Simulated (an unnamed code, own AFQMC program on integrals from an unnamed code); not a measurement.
# CHAlGa (doublet): quantum Monte Carlo beside coupled cluster at scale of all distances = 1.986, cc-pVDZ

Aim: compute CHAlGa (doublet) with auxiliary-field quantum Monte Carlo on the same integrals as coupled cluster, and set the energies side by side.

Computed with the unnamed code, Gaussian basis, and an in-house AFQMC program on its integrals; all values are calculated. Level: cc-pVDZ, frozen cores.

To be run: PBE (unrestricted); r2SCAN (unrestricted); PBE0 (unrestricted); B3LYP (unrestricted); wB97M-V (unrestricted); B2PLYP (unrestricted); CCSD(T) on UHF; CCSDT(Q) on UHF; Phaseless AFQMC, CISD trial on UHF; Phaseless AFQMC, single-determinant trial on UHF; CCSD(T) on ROHF; Phaseless AFQMC, CISD trial on ROHF; Phaseless AFQMC, single-determinant trial on ROHF.

3 further runs of the same task are left out: 3 that didn't finish. Runs told in other sessions of the task aren't counted.

### Step 1. The system

The geometry derives from a PBE0/def2-TZVP stationary point (not a proven minimum). All distances are scaled together. No spin-orbit coupling is included. The filled d shell of Ga may be among the frozen orbitals whatever the setting's name suggests.

4 atoms, charge 0, spin multiplicity 2.

Atoms are counted from 1 here; the program's logs count them from 0.

No contacts short enough for the rule that draws bonds.

### Step 2. PBE (unrestricted)

Contents of in.yaml:

```yaml
crystal:
  periodic: [false, false, false]
  atoms:
    - {symbol: Al, position_ang: [0.000000, -0.443255, 4.545511]}
    - {symbol: C, position_ang: [0.000000, 1.502330, 1.394607]}
    - {symbol: Ga, position_ang: [0.000000, -0.140519, -2.019445]}
    - {symbol: H, position_ang: [0.000000, 3.683846, 1.395582]}
basis:
  gaussian: {orbitals: cc-pVDZ}
magnetization: {spin_polarized: true, initial_magnetization: 1}
hamiltonian: {xc: {name: PBE}}
output: {orbitals: {seedname: orbitals}}
```

Command:

```bash
dft run in.yaml --threads 1 --pin off --events-out ev --progress --plain --max-ram 1382MiB
```

Standard output:

```text
Functional definition: PBE
  name "PBE"
  cite "Perdew, Burke & Ernzerhof, Phys. Rev. Lett. 77, 3865 (1996) doi:10.1103/PhysRevLett.77.3865"
  parent pbe
  parameter kappa = 0.804
  parameter beta = 0.06672455060314922
  exchange = pbe_x(kappa = kappa, mu = beta*pi^2/3)
  correlation = pbe_c(beta = beta)
869 factors; their error is unknown
mean field evaluation 1: about -59987.6301 eV, gradient 3.8e1 eV
mean field evaluation 2: about -59829.6541 eV, gradient 4.8e1 eV
mean field evaluation 4: about -59843.7351 eV, gradient 1.1e2 eV
mean field evaluation 8: about -60003.1033 eV, gradient 6.1e-1 eV
mean field evaluation 16: about -60003.2431 eV, gradient 6.7e-2 eV
mean field evaluation 32: about -60003.2099 eV, gradient 5.7e-1 eV
mean field evaluation 64: about -59830.3806 eV, gradient 4.7e1 eV
mean field evaluation 96: about -59997.0238 eV, gradient 1.0e1 eV
mean field evaluation 128: about -60003.2496 eV, gradient 3.0e-6 eV
mean field evaluation 160: about -60003.2439 eV, gradient 1.6e-1 eV
mean field evaluation 192: about -60003.0935 eV, gradient 1.7e0 eV
mean field evaluation 224: about -59997.8570 eV, gradient 1.6e1 eV
mean field evaluation 256: about -60001.4351 eV, gradient 4.1e0 eV
mean field evaluation 288: about -60003.2128 eV, gradient 2.3e-2 eV
mean field -60003.24963159 eV, -2205.0787522976 hartree, gradient 1.5e-6 eV, S^2 2.006581; 16 other end points of the search recorded, 0 dependent functions left out
reference -60003.24967885 eV, -2205.0787540343 hartree; 26, 25 occupied and 38, 39 virtual orbitals, 869 factors
Total energy: -60003.24967885 eV, -2205.0787540343 hartree
```

Run time: 37 s. Hardware: 1 thread of Intel Xeon Platinum 8375C at 2.90GHz (Ice Lake), shared host.

From the report: ⟨S²⟩ of the determinant 2.007 (pure doublet: 0.75). The determinant of PBE (⟨S²⟩ 2.01) is far from a pure spin state, so its energy mixes those of several spin states; that is harmless only where they are near-degenerate.

### Step 3. r2SCAN (unrestricted)

in.yaml: that of step 2 with these lines changed.

```diff
@@ -10,3 +10,2 @@
 magnetization: {spin_polarized: true, initial_magnetization: 1}
-hamiltonian: {xc: {name: PBE}}
-output: {orbitals: {seedname: orbitals}}
+hamiltonian: {xc: {name: r2SCAN}}
```

The command is unchanged.

Standard output (excerpt; [...] marks lines left out):

```text
Functional definition: r2SCAN
  name "r2SCAN"
  cite "Furness, Kaplan, Ning, Perdew & Sun, J. Phys. Chem. Lett. 11, 8208 (2020) doi:10.1021/acs.jpclett.0c02405"
  cite "Furness, Kaplan, Ning, Perdew & Sun, J. Phys. Chem. Lett. 11, 9248 (2020) doi:10.1021/acs.jpclett.0c03077"
  parent r2scan
[...]
869 factors; their error is unknown
[...]
mean field -60014.13270260 eV, -2205.4786977805 hartree, gradient 2.7e-6 eV, S^2 2.234897; 16 other end points of the search recorded, 0 dependent functions left out
reference -60014.13272196 eV, -2205.4786984917 hartree; 26, 25 occupied and 38, 39 virtual orbitals, 869 factors
Total energy: -60014.13272196 eV, -2205.4786984917 hartree
```

Wall time 1.8 min (1 thread of Intel Xeon Platinum 8375C at 2.90GHz (Ice Lake), shared host).

From the report: ⟨S²⟩ of the determinant 2.235 (pure doublet: 0.75). The determinant of r2SCAN (⟨S²⟩ 2.23) is far from a pure spin state, so its energy mixes those of several spin states; that is harmless only where they are near-degenerate.

### Step 4. PBE0 (unrestricted)

in.yaml: that of step 3 with these lines changed.

```diff
@@ -10,2 +10,3 @@
 magnetization: {spin_polarized: true, initial_magnetization: 1}
-hamiltonian: {xc: {name: r2SCAN}}
+hamiltonian: {xc: {name: PBE0}}
+output: {orbitals: {seedname: orbitals}}
```

The command is unchanged.

Standard output (excerpt; [...] marks lines left out):

```text
Functional definition: PBE0
  name "PBE0"
  cite "Adamo & Barone, J. Chem. Phys. 110, 6158 (1999) doi:10.1063/1.478522"
  cite "Perdew, Burke & Ernzerhof, Phys. Rev. Lett. 77, 3865 (1996) doi:10.1103/PhysRevLett.77.3865"
  parent pbe
[...]
681 factors; integrals over basis functions are off by at most 1.5e-3 eV
[...]
mean field -60004.41359010 eV, -2205.1215269837 hartree, gradient 1.6e-6 eV, S^2 2.230826; 23 other end points of the search recorded, 0 dependent functions left out
reference -60004.41362648 eV, -2205.1215283208 hartree; 26, 25 occupied and 38, 39 virtual orbitals, 681 factors
Total energy: -60004.41362648 eV, -2205.1215283208 hartree
```

Run time: 63 s. Hardware: 1 thread of Intel Xeon Platinum 8375C at 2.90GHz (Ice Lake), shared host.

From the report: ⟨S²⟩ of the determinant 2.231 (pure doublet: 0.75). The determinant of PBE0 (⟨S²⟩ 2.23) is far from a pure spin state, so its energy mixes those of several spin states; that is harmless only where they are near-degenerate.

### Step 5. B3LYP (unrestricted)

in.yaml: that of step 4 with these lines changed.

```diff
@@ -10,3 +10,2 @@
 magnetization: {spin_polarized: true, initial_magnetization: 1}
-hamiltonian: {xc: {name: PBE0}}
-output: {orbitals: {seedname: orbitals}}
+hamiltonian: {xc: {name: B3LYP}}
```

Launched as before.

Standard output (excerpt; [...] marks lines left out):

```text
Functional definition: B3LYP
  name "B3LYP"
  cite "Stephens, Devlin, Chabalowski & Frisch, J. Phys. Chem. 98, 11623 (1994) doi:10.1021/j100096a001"
  cite "Becke, Phys. Rev. A 38, 3098 (1988) doi:10.1103/PhysRevA.38.3098"
  cite "Lee, Yang & Parr, Phys. Rev. B 37, 785 (1988) doi:10.1103/PhysRevB.37.785"
  cite "Vosko, Wilk & Nusair, Can. J. Phys. 58, 1200 (1980) doi:10.1139/p80-159"
[...]
681 factors; integrals over basis functions are off by at most 1.5e-3 eV
[...]
mean field -60018.24381461 eV, -2205.6297783601 hartree, gradient 7.9e-6 eV, S^2 2.115296; 16 other end points of the search recorded, 0 dependent functions left out
reference -60018.24410499 eV, -2205.6297890314 hartree; 26, 25 occupied and 38, 39 virtual orbitals, 681 factors
Total energy: -60018.24410499 eV, -2205.6297890314 hartree
```

It took 60 s on 1 thread of Intel Xeon Platinum 8375C at 2.90GHz (Ice Lake), shared host.

From the report: ⟨S²⟩ of the determinant 2.115 (pure doublet: 0.75). The determinant of B3LYP (⟨S²⟩ 2.12) is far from a pure spin state, so its energy mixes those of several spin states; that is harmless only where they are near-degenerate.

### Step 6. wB97M-V (unrestricted)

in.yaml: that of step 5 with these lines changed.

```diff
@@ -10,2 +10,3 @@
 magnetization: {spin_polarized: true, initial_magnetization: 1}
-hamiltonian: {xc: {name: B3LYP}}
+hamiltonian: {xc: {name: wB97M-V}}
+output: {orbitals: {seedname: orbitals}}
```

Same command.

Standard output (excerpt; [...] marks lines left out):

```text
Functional definition: wB97M-V
  name "wB97M-V"
  cite "Mardirossian & Head-Gordon, J. Chem. Phys. 144, 214110 (2016) doi:10.1063/1.4952647"
  cite "Becke, J. Chem. Phys. 107, 8554 (1997) doi:10.1063/1.475007"
  cite "Vydrov & Van Voorhis, J. Chem. Phys. 133, 244103 (2010) doi:10.1063/1.3521275"
  # Of w^i u^j: cxij and so on, Table III.
[...]
  gx(w, u) = 1 - cx + cx01*u + cx10*w
  gss(w, u) = css00 + css04*u^4 + css10*w + css20*w^2 + css43*w^4*u^3
  gos(w, u) = cos00 + cos10*w + (cos20 + cos21*u)*w^2 + (cos60 + cos61*u)*w^6
[...]
      + integral(e_c_pw_mod_opposite_spin*gos(b97_w_opposite, b97_u_opposite)) + vv10(b, c)
681 factors; integrals over basis functions are off by at most 1.5e-3 eV
207 factors; integrals over basis functions are off by at most 2.2e-5 eV
[...]
mean field -60012.01522986 eV, -2205.4008820926 hartree, gradient 9.4e-6 eV, S^2 2.267071; 13 other end points of the search recorded, 0 dependent functions left out
reference -60012.01527867 eV, -2205.4008838861 hartree; 26, 25 occupied and 38, 39 virtual orbitals, 681 factors
Total energy: -60012.01527867 eV, -2205.4008838861 hartree
```

Run time: 3 min. Hardware: 1 thread of Intel Xeon Platinum 8375C at 2.90GHz (Ice Lake), shared host; peak memory 0.38 GiB.

From the report: ⟨S²⟩ of the determinant 2.267 (pure doublet: 0.75). The determinant of wB97M-V (⟨S²⟩ 2.27) is far from a pure spin state, so its energy mixes those of several spin states; that is harmless only where they are near-degenerate.

### Step 7. B2PLYP (unrestricted)

in.yaml: that of step 6 with these lines changed.

```diff
@@ -10,3 +10,3 @@
 magnetization: {spin_polarized: true, initial_magnetization: 1}
-hamiltonian: {xc: {name: wB97M-V}}
-output: {orbitals: {seedname: orbitals}}
+hamiltonian: {xc: {name: B2PLYP}}
+correlation: {electrons: outside_noble_gas}
```

Same command.

Standard output (excerpt; [...] marks lines left out):

```text
Functional definition: B2PLYP
  name "B2PLYP"
  cite "Grimme, J. Chem. Phys. 124, 034108 (2006) doi:10.1063/1.2148954"
  cite "Becke, Phys. Rev. A 38, 3098 (1988) doi:10.1103/PhysRevA.38.3098"
  cite "Lee, Yang & Parr, Phys. Rev. B 37, 785 (1988) doi:10.1103/PhysRevB.37.785"
[...]
681 factors; integrals over basis functions are off by at most 1.5e-3 eV
[...]
mean field -59998.78244208 eV, -2204.9145861109 hartree, gradient 1.8e-8 eV, S^2 2.458822; 17 other end points of the search recorded, 0 dependent functions left out
20 core orbitals not correlated: weight in the atoms' cores, before any rotation towards them, 1.000 or more for the frozen orbitals, at most 0.000 for the correlated occupied ones
reference -59998.78262914 eV, -2204.9145929852 hartree; 6, 5 occupied and 38, 39 virtual orbitals, 681 factors
second order -4.80492049 eV of doubles, -0.00000000 eV of singles
Total energy: -60000.07995767 eV, -2204.9622689294 hartree
```

Wall time 68 s (1 thread of Intel Xeon Platinum 8375C at 2.90GHz (Ice Lake), shared host).

From the report: ⟨S²⟩ of the determinant 2.459 (pure doublet: 0.75). The determinant of B2PLYP (⟨S²⟩ 2.46) is far from a pure spin state, so its energy mixes those of several spin states; that is harmless only where they are near-degenerate.

### Step 8. CCSD(T) on UHF

in.yaml: that of step 7 with these lines changed.

```diff
@@ -10,3 +10,2 @@
 magnetization: {spin_polarized: true, initial_magnetization: 1}
-hamiltonian: {xc: {name: B2PLYP}}
-correlation: {electrons: outside_noble_gas}
+correlation: {method: ccsd_t, electrons: outside_noble_gas, hamiltonian_folder: ham}
```

Same command.

Standard output (excerpt; [...] marks lines left out):

```text
Functional definition: HF
  name "HF"
  cite "Fock, Z. Phys. 61, 126 (1930) doi:10.1007/BF01340294"
  parent pbe
[...]
681 factors; integrals over basis functions are off by at most 1.5e-3 eV
[...]
mean field -59953.78786736 eV, -2203.2610659884 hartree, gradient 2.7e-6 eV, S^2 2.657696; 40 other end points of the search recorded, 0 dependent functions left out
determinant -59953.78786736 eV, -2203.2610659884 hartree, with singles and doubles -59958.66564600 eV, -2203.4403210471 hartree
determinant -59953.77124246 eV, -2203.2604550347 hartree, with singles and doubles -59958.65064911 eV, -2203.4397699217 hartree
determinant -59953.76712784 eV, -2203.2603038250 hartree, with singles and doubles -59958.65043518 eV, -2203.4397620599 hartree
determinant -59953.74528154 eV, -2203.2595009885 hartree, with singles and doubles -59958.63074649 eV, -2203.4390385140 hartree
[...]
determinant -59953.37290161 eV, -2203.2458162784 hartree, with singles and doubles -59958.25257125 eV, -2203.4251408302 hartree
determinant -59953.18556576 eV, -2203.2389318131 hartree, with singles and doubles -59958.53359941 eV, -2203.4354684245 hartree
determinant -59953.17554512 eV, -2203.2385635611 hartree, with singles and doubles -59958.41525829 eV, -2203.4311194684 hartree
20 core orbitals not correlated: weight in the atoms' cores, before any rotation towards them, 1.000 or more for the frozen orbitals, at most 0.000 for the correlated occupied ones
reference -59953.78786736 eV, -2203.2610659884 hartree; 6, 5 occupied and 38, 39 virtual orbitals, 681 factors
second order -3.30474953 eV of doubles, -0.00000000 eV of singles
cycle   1  -4.97136843 eV  change    5.6e-8 eV  update   7.4e-6
[...]
cycle   5  -4.97137547 eV  change   -2.0e-6 eV  update   5.4e-6
perturbative correction -0.16953626 eV, -0.0062303426 hartree
Total energy: -59958.92877909 eV, -2203.4499910098 hartree
```

It took 3.5 min on 1 thread of Intel Xeon Platinum 8375C at 2.90GHz (Ice Lake), shared host.

From the report: ⟨S²⟩ of the determinant 2.658 (pure doublet: 0.75); correlation -5.1409 eV; T1 0.086; largest double amplitude 0.16. The determinant of CCSD(T) (⟨S²⟩ 2.66) is far from a pure spin state, so its energy mixes those of several spin states; high orders of coupled cluster remove much of that, low ones don't.

This run also writes the integrals to the folder ham.

### Step 9. CCSDT(Q) on UHF

in.yaml: that of step 8 with these lines changed.

```diff
@@ -10,2 +10,2 @@
 magnetization: {spin_polarized: true, initial_magnetization: 1}
-correlation: {method: ccsd_t, electrons: outside_noble_gas, hamiltonian_folder: ham}
+correlation: {method: ccsdt_q, electrons: outside_noble_gas}
```

The command is unchanged.

Standard output (excerpt; [...] marks lines left out):

```text
Functional definition: HF
  name "HF"
  cite "Fock, Z. Phys. 61, 126 (1930) doi:10.1007/BF01340294"
  parent pbe
[...]
1199 factors; integrals over basis functions are off by at most 1.9e-7 eV
[...]
mean field -59953.78794744 eV, -2203.2610689313 hartree, gradient 1.1e-6 eV, S^2 2.657695; 40 other end points of the search recorded, 0 dependent functions left out
determinant -59953.78794744 eV, -2203.2610689313 hartree, with singles and doubles -59958.66573494 eV, -2203.4403243157 hartree
determinant -59953.77131904 eV, -2203.2604578490 hartree, with singles and doubles -59958.65073590 eV, -2203.4397731113 hartree
determinant -59953.76719616 eV, -2203.2603063359 hartree, with singles and doubles -59958.65051128 eV, -2203.4397648564 hartree
determinant -59953.74534843 eV, -2203.2595034465 hartree, with singles and doubles -59958.63082160 eV, -2203.4390412740 hartree
[...]
determinant -59953.18568092 eV, -2203.2389360451 hartree, with singles and doubles -59958.53369337 eV, -2203.4354718777 hartree
determinant -59953.17564133 eV, -2203.2385670970 hartree, with singles and doubles -59958.41534613 eV, -2203.4311226965 hartree
20 core orbitals not correlated: weight in the atoms' cores, before any rotation towards them, 1.000 or more for the frozen orbitals, at most 0.000 for the correlated occupied ones
reference -59953.78794744 eV, -2203.2610689313 hartree; 6, 5 occupied and 38, 39 virtual orbitals, 1199 factors
second order -3.30476662 eV of doubles, -0.00000000 eV of singles
cycle   1  -4.22486699 eV  change   -9.2e-1 eV  update   1.1e-1
[...]
cycle 109  -5.32285730 eV  change   -1.9e-7 eV  update   1.2e-6
perturbative correction -0.05765779 eV, -0.0021188847 hartree
WARN: the results are in doubt because among natural orbitals the method converges to other amplitudes
Total energy: -59959.16846253 eV, -2203.4587992140 hartree
In doubt: among natural orbitals the method converges to other amplitudes
```

Run time: 7.1 min. Hardware: 1 thread of Intel Xeon Platinum 8375C at 2.90GHz (Ice Lake), shared host; peak memory 0.5 GiB.

From the report: ⟨S²⟩ of the determinant 2.658 (pure doublet: 0.75); correlation -5.3805 eV; T1 0.201; largest double amplitude 0.27. The determinant of CCSDT(Q) (⟨S²⟩ 2.66) is far from a pure spin state, so its energy mixes those of several spin states; high orders of coupled cluster remove much of that, low ones don't. Mind the lines of doubt at the end of the log.

### Step 10. Phaseless AFQMC, CISD trial on UHF

It reads the integrals that the CCSD(T) run on this determinant wrote.

Command:

```bash
afqmc ham --method phaseless --trial cisd --walkers 60 --populations 1 --least-time 40 --time-step 0.005 --steps-per-block 50 --equilibration-blocks 40 --max-blocks 300 --target-error 0.0008 --factor-cut 1e-05 --start spin_pure --seed 8556 --release-times 0.24,0.51,0.99,1.62,2.4 --release-step 0.03 --release-every 4 --taylor-order 6
```

Standard output:

```text
orbitals 44  electrons 6 5  factors 274 of 681
reference energy -2203.26106599 Eh
CCSD correlation -0.18269472 Eh in 51 cycles, weight of the determinant in the CISD state 0.6830
energy of the start -2203.396024 Eh
 block  time / (1/Eh)  mean weight  energy / Eh
     1     0.250  0.9990  -2203.408465
     2     0.500  1.0000  -2203.418629
     3     0.750  1.0000  -2203.428401
     4     1.000  0.9999  -2203.431771
     5     1.250  1.0002  -2203.434045
     6     1.500  1.0013  -2203.436578
     7     1.750  1.0002  -2203.444635
     8     2.000  1.0013  -2203.451655
     9     2.250  0.9985  -2203.446210
    10     2.500  1.0006  -2203.444861
    17     4.250  0.9995  -2203.453016
    25     6.250  0.9999  -2203.451501
    33     8.250  0.9989  -2203.452047
    41    10.250  1.0022  -2203.461807
    49    12.250  1.0006  -2203.450136
    57    14.250  0.9997  -2203.450650
    65    16.250  1.0004  -2203.455070
    73    18.250  0.9996  -2203.450835
    81    20.250  1.0020  -2203.453548
    89    22.250  0.9980  -2203.448379
    97    24.250  1.0013  -2203.466838
   105    26.250  0.9975  -2203.445961
   113    28.250  0.9985  -2203.436438
   121    30.250  0.9999  -2203.455961
   129    32.250  0.9998  -2203.446819
   137    34.250  1.0014  -2203.453414
   145    36.250  1.0006  -2203.455434
   153    38.250  1.0014  -2203.446157
   161    40.250  1.0000  -2203.447492
   169    42.250  1.0022  -2203.450051
   177    44.250  1.0015  -2203.465737
   185    46.250  1.0015  -2203.452320
   193    48.250  0.9986  -2203.462318
   201    50.250  0.9975  -2203.446047
   209    52.250  1.0007  -2203.443272
   217    54.250  1.0012  -2203.446876
   225    56.250  0.9980  -2203.448748
   233    58.250  0.9905  -2203.458651
   241    60.250  0.9990  -2203.456058
   249    62.250  0.9992  -2203.452248
   257    64.250  0.9995  -2203.447941
   265    66.250  1.0019  -2203.444453
   273    68.250  1.0028  -2203.448384
   281    70.250  1.0025  -2203.456147
   289    72.250  0.9996  -2203.445117
   297    74.250  0.9985  -2203.453059
   305    76.250  1.0009  -2203.439827
   313    78.250  1.0008  -2203.455114
   321    80.250  1.0006  -2203.446788
   329    82.250  1.0015  -2203.461973
   337    84.250  1.0004  -2203.454031
blocks merged  error / Eh  count
     1  0.000470  300
     2  0.000584  150
     4  0.000712  75
     8  0.000890  37
    16  0.001052  18
    32  0.001020  9
released: time / (1/Eh)  energy / Eh  error  mean overlap
  0.24  -2203.454494  0.001596  0.9987
  0.51  -2203.454650  0.001604  0.9947
  0.99  -2203.453317  0.001738  1.0234
  1.62  -2203.456981  0.002372  0.9941
  2.40  -2203.459033  0.002692  1.0090
energy -2203.451562 +/- 0.001052 Eh
```

Energy -59958.9715 ± 0.0286 eV. Caveats: constraint bias not in the error.

(Continued in part 2 of 2.)
